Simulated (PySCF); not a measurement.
**PBE0/cc-pVDZ run of AsF3 (arsenic trifluoride)**

Aim: the vertical singlet–triplet gap of AsF3 (arsenic trifluoride) at PBE0/cc-pVDZ, from 2 runs. Input form: a Python script.

Program for the calculation: PySCF 2.14.0.

3 further runs of the same task are left out: 3 set aside as unsound or not needed.

**What was measured.**

NIST CCCBDB quotes, for the gas: dipole moment 2.59 D.

The results are compared with them further down.

### 1 The structure to begin with

AsF3 has 4 atoms, charge 0, and is taken as a singlet. As SMILES, `F[As](F)F`. The coordinates come from a PBE0-D4/def2-TZVP relaxation.

Bond lengths: F1–As2 1.715 Å, As2–F3 1.715 Å, As2–F4 1.715 Å. Angles: F1–As2–F3 95.9°, F1–As2–F4 95.9°, F3–As2–F4 95.9°.

### 2 The energy at PBE0/cc-pVDZ

The input, input.py:

```python
from pyscf import gto, dft

mol = gto.M(
    atom=[
    ('F', (-0.445870, 0.395590, 1.362650)),
    ('As', (-0.461950, -0.457240, -0.125630)),
    ('F', (1.203970, -0.865930, -0.112740)),
    ('F', (-0.296160, 0.927580, -1.124280)),
],
    basis='cc-pvdz',
    max_memory=1860,
    charge=0,
    verbose=4,
)

calc0 = dft.RKS(mol)
calc0.xc = 'pbe0'
calc0.grids.level = 5
calc0.conv_tol = 1e-10
calc0.kernel()
if not calc0.converged:
    calc0 = calc0.newton().run(calc0.mo_coeff, calc0.mo_occ)

energy = calc0.e_tot
print('E = %.10f Eh' % energy)
```

Launch:

```bash
$ OMP_NUM_THREADS=1 python input.py
```

Output:

```text
PySCF version 2.14.0

[INPUT] num. atoms = 4
[INPUT] num. electrons = 60
[INPUT] charge = 0
[INPUT] spin (= nelec alpha-beta = 2S) = 0
[INPUT] symmetry False subgroup None
[INPUT] Mole.unit = angstrom
[INPUT] Symbol           X                Y                Z      unit          X                Y                Z       unit  Magmom
[INPUT]  1 F     -0.445870000000   0.395590000000   1.362650000000 AA   -0.842572187160   0.747556757617   2.575035303639 Bohr   0.0
[INPUT]  2 As    -0.461950000000  -0.457240000000  -0.125630000000 AA   -0.872958983243  -0.864058373196  -0.237406293029 Bohr   0.0
[INPUT]  3 F      1.203970000000  -0.865930000000  -0.112740000000 AA    2.275173562193  -1.636370543045  -0.213047723283 Bohr   0.0
[INPUT]  4 F     -0.296160000000   0.927580000000  -1.124280000000 AA   -0.559661289051   1.752872158624  -2.124581287326 Bohr   0.0

nuclear repulsion = 325.340009860451
number of shells = 21
number of NR pGTOs = 155
number of NR cGTOs = 69
basis = cc-pvdz
ecp = {}

******** <class 'pyscf.dft.rks.RKS'> ********
method = RKS
initial guess = minao
damping factor = 0
level_shift factor = 0
DIIS = <class 'pyscf.scf.diis.CDIIS'>
diis_start_cycle = 1
diis_space = 8
diis_damp = 0
SCF conv_tol = 1e-10
SCF conv_tol_grad = None
SCF max_cycles = 50
direct_scf = True
direct_scf_tol = 1e-13
XC library pyscf.dft.libxc version 7.0.0
    S. Lehtola, C. Steigemann, M. J.T. Oliveira, and M. A.L. Marques.,  SoftwareX 7, 1–5 (2018)
XC functionals = pbe0
radial grids:
    Treutler-Ahlrichs [JCP 102, 346 (1995); DOI:10.1063/1.469408] (M4) radial grids

becke partition: Becke, JCP 88, 2547 (1988); DOI:10.1063/1.454033
pruning grids: <function nwchem_prune>
grids dens level: 5
symmetrized grids: False
atomic radii adjust function: <function treutler_atomic_radii_adjust>
small_rho_cutoff = 0
Set gradient conv threshold to 1e-05
Initial guess from minao.
tot grids = 176376
init E= -2534.44967091832
  HOMO = -0.355564972239638  LUMO = -0.0499933183594377  gap/eV = 8.31503
cycle= 1 E= -2534.73434754343  delta_E= -0.285  |g|= 0.938  |ddm|= 1.91
  HOMO = -0.296475696530988  LUMO = -0.0390192548459706  gap/eV = 7.00575
cycle= 2 E= -2534.45267793891  delta_E= 0.282  |g|=  1.6  |ddm|= 1.51
  HOMO = -0.35267070471509  LUMO = -0.0242941024194676  gap/eV = 8.93558
cycle= 3 E= -2534.89389013198  delta_E= -0.441  |g|= 0.0211  |ddm|= 0.929
  HOMO = -0.352982196714152  LUMO = -0.0227258072255278  gap/eV = 8.98673
cycle= 4 E= -2534.89400897179  delta_E= -0.000119  |g|= 0.0083  |ddm|= 0.0338
  HOMO = -0.352896674131633  LUMO = -0.0225179980690742  gap/eV = 8.99006
cycle= 5 E= -2534.89402197452  delta_E= -1.3e-05  |g|= 0.00077  |ddm|= 0.00546
  HOMO = -0.35265089845464  LUMO = -0.0222784585523264  gap/eV = 8.98989
cycle= 6 E= -2534.89402220382  delta_E= -2.29e-07  |g|= 0.000273  |ddm|= 0.00155
  HOMO = -0.352699370721153  LUMO = -0.0223298333088695  gap/eV = 8.98981
cycle= 7 E= -2534.89402222198  delta_E= -1.82e-08  |g|= 5.75e-05  |ddm|= 0.00033
  HOMO = -0.352701325656936  LUMO = -0.0223324161018164  gap/eV = 8.98980
cycle= 8 E= -2534.89402222226  delta_E= -2.85e-10  |g|= 4.46e-05  |ddm|= 6e-05
  HOMO = -0.35270109986055  LUMO = -0.022332679354831  gap/eV = 8.98978
cycle= 9 E= -2534.8940222226  delta_E= -3.34e-10  |g|= 2.59e-06  |ddm|= 2.72e-05
  HOMO = -0.352700549932926  LUMO = -0.0223321648466869  gap/eV = 8.98978
cycle= 10 E= -2534.8940222226  delta_E= -9.09e-12  |g|= 1.55e-07  |ddm|= 2.82e-06
  HOMO = -0.352700538826101  LUMO = -0.0223321490580043  gap/eV = 8.98978
Extra cycle  E= -2534.89402222261  delta_E= -1.36e-12  |g|= 8.23e-08  |ddm|= 2.55e-07
converged SCF energy = -2534.89402222261
E = -2534.8940222226 Eh
```

It took 9.9 s on 1 thread of Intel Xeon Platinum 8488C (Sapphire Rapids), shared host; peak memory 0.37 GiB.

### 3 The triplet

The input, calc.py:

```python
from pyscf import gto, dft

system = gto.M(
    atom='''
F       -0.445870       0.395590       1.362650
As      -0.461950      -0.457240      -0.125630
F        1.203970      -0.865930      -0.112740
F       -0.296160       0.927580      -1.124280
''',
    verbose=4,
    basis='cc-pvdz',
    max_memory=1860,
    spin=2,
)

ks = dft.UKS(system, xc='pbe0')
ks.grids.level = 5
ks.conv_tol = 1e-10
ks.kernel()
if not ks.converged:
    ks = ks.newton().run(ks.mo_coeff, ks.mo_occ)

e_tot = ks.e_tot
print(f'total energy: {e_tot:.8f} hartree')
```

Launch:

```bash
$ OMP_NUM_THREADS=1 python calc.py
```

Output:

```text
PySCF version 2.14.0

[INPUT] num. atoms = 4
[INPUT] num. electrons = 60
[INPUT] charge = 0
[INPUT] spin (= nelec alpha-beta = 2S) = 2
[INPUT] symmetry False subgroup None
[INPUT] Mole.unit = angstrom
[INPUT] Symbol           X                Y                Z      unit          X                Y                Z       unit  Magmom
[INPUT]  1 F     -0.445870000000   0.395590000000   1.362650000000 AA   -0.842572187160   0.747556757617   2.575035303639 Bohr   0.0
[INPUT]  2 As    -0.461950000000  -0.457240000000  -0.125630000000 AA   -0.872958983243  -0.864058373196  -0.237406293029 Bohr   0.0
[INPUT]  3 F      1.203970000000  -0.865930000000  -0.112740000000 AA    2.275173562193  -1.636370543045  -0.213047723283 Bohr   0.0
[INPUT]  4 F     -0.296160000000   0.927580000000  -1.124280000000 AA   -0.559661289051   1.752872158624  -2.124581287326 Bohr   0.0

nuclear repulsion = 325.340009860451
number of shells = 21
number of NR pGTOs = 155
number of NR cGTOs = 69
basis = cc-pvdz
ecp = {}

******** <class 'pyscf.dft.uks.UKS'> ********
method = UKS
initial guess = minao
damping factor = 0
level_shift factor = 0
DIIS = <class 'pyscf.scf.diis.CDIIS'>
diis_start_cycle = 1
diis_space = 8
diis_damp = 0
SCF conv_tol = 1e-10
SCF conv_tol_grad = None
SCF max_cycles = 50
direct_scf = True
direct_scf_tol = 1e-13
number electrons alpha = 31  beta = 29
XC library pyscf.dft.libxc version 7.0.0
    S. Lehtola, C. Steigemann, M. J.T. Oliveira, and M. A.L. Marques.,  SoftwareX 7, 1–5 (2018)
XC functionals = pbe0
radial grids:
    Treutler-Ahlrichs [JCP 102, 346 (1995); DOI:10.1063/1.469408] (M4) radial grids

becke partition: Becke, JCP 88, 2547 (1988); DOI:10.1063/1.454033
pruning grids: <function nwchem_prune>
grids dens level: 5
symmetrized grids: False
atomic radii adjust function: <function treutler_atomic_radii_adjust>
small_rho_cutoff = 0
Set gradient conv threshold to 1e-05
tot grids = 176376
init E= -2534.44967091832

[... the frontier-level lines of each cycle are left out ...]



cycle= 1 E= -2534.51148027666  delta_E= -0.0618  |g|= 0.632  |ddm|= 1.63


cycle= 2 E= -2534.1857382897  delta_E= 0.326  |g|= 1.14  |ddm|= 1.15


cycle= 3 E= -2534.66835380499  delta_E= -0.483  |g|= 0.0345  |ddm|= 0.704


cycle= 4 E= -2534.66826654134  delta_E= 8.73e-05  |g|= 0.0453  |ddm|= 0.0591


cycle= 5 E= -2534.66895865187  delta_E= -0.000692  |g|= 0.00944  |ddm|= 0.0337


cycle= 6 E= -2534.6689963825  delta_E= -3.77e-05  |g|= 0.00157  |ddm|= 0.0078


cycle= 7 E= -2534.66899833853  delta_E= -1.96e-06  |g|= 0.000481  |ddm|= 0.00268


cycle= 8 E= -2534.66899855575  delta_E= -2.17e-07  |g|= 0.00024  |ddm|= 0.00102


cycle= 9 E= -2534.66899860153  delta_E= -4.58e-08  |g|= 0.000184  |ddm|= 0.00051


cycle= 10 E= -2534.66899863846  delta_E= -3.69e-08  |g|= 4.57e-05  |ddm|= 0.000586


cycle= 11 E= -2534.66899865645  delta_E= -1.8e-08  |g|= 3.3e-05  |ddm|= 0.000549


cycle= 12 E= -2534.66899866855  delta_E= -1.21e-08  |g|= 3.23e-05  |ddm|= 0.000388


cycle= 13 E= -2534.66899867857  delta_E= -1e-08  |g|= 3.25e-05  |ddm|= 0.000319


cycle= 14 E= -2534.6689986498  delta_E= 2.88e-08  |g|= 3.16e-05  |ddm|= 0.00093


cycle= 15 E= -2534.6689984764  delta_E= 1.73e-07  |g|= 2.24e-05  |ddm|= 0.00678


cycle= 16 E= -2534.66899832826  delta_E= 1.48e-07  |g|= 1.34e-05  |ddm|= 0.0114


cycle= 17 E= -2534.66899832143  delta_E= 6.83e-09  |g|= 5.38e-06  |ddm|= 0.00176


cycle= 18 E= -2534.6689983188  delta_E= 2.63e-09  |g|= 2.44e-06  |ddm|= 0.00184


cycle= 19 E= -2534.66899831881  delta_E= -1.18e-11  |g|= 1.77e-06  |ddm|= 4.14e-05


Extra cycle  E= -2534.66899831881  delta_E= -2.73e-12  |g|= 3.22e-06  |ddm|= 3.83e-06
converged SCF energy = -2534.66899831881  <S^2> = 2.0047565  2S+1 = 3.0031693
total energy: -2534.66899832 hartree
```

Wall time 29 s (1 thread of Intel Xeon Platinum 8488C (Sapphire Rapids), shared host); peak memory 0.38 GiB.

### 4 Summary of results

Level: PBE0/cc-pVDZ.

| quantity | value |
| --- | --- |
| singlet: total energy | -2534.89402 Eh |
| singlet: dipole moment | 2.48 D |
| singlet: HOMO energy | -9.60 eV |
| singlet: LUMO energy | -0.61 eV |
| singlet: HOMO–LUMO gap | 8.99 eV |
| triplet: total energy | -2534.66900 Eh |
| triplet: dipole moment | 2.22 D |
| triplet: HOMO energy (highest over α and β) | -3.59 eV |
| triplet: ⟨S²⟩ | 2.005 |
| vertical energy of the triplet above the singlet | 6.123 eV |

What this shows: At this shape the triplet lies 6.12 eV (591 kJ/mol) above the singlet. Mulliken charges (singlet) run from -0.35 on F1 to +1.05 on As2. At PBE0/cc-pVDZ: The measured dipole moment is 2.59 D (NIST CCCBDB); the computed value is 0.11 D (4 %) too low. Mulliken charges (triplet) run from -0.29 on F3 to +0.84 on As2; they depend strongly on the basis.
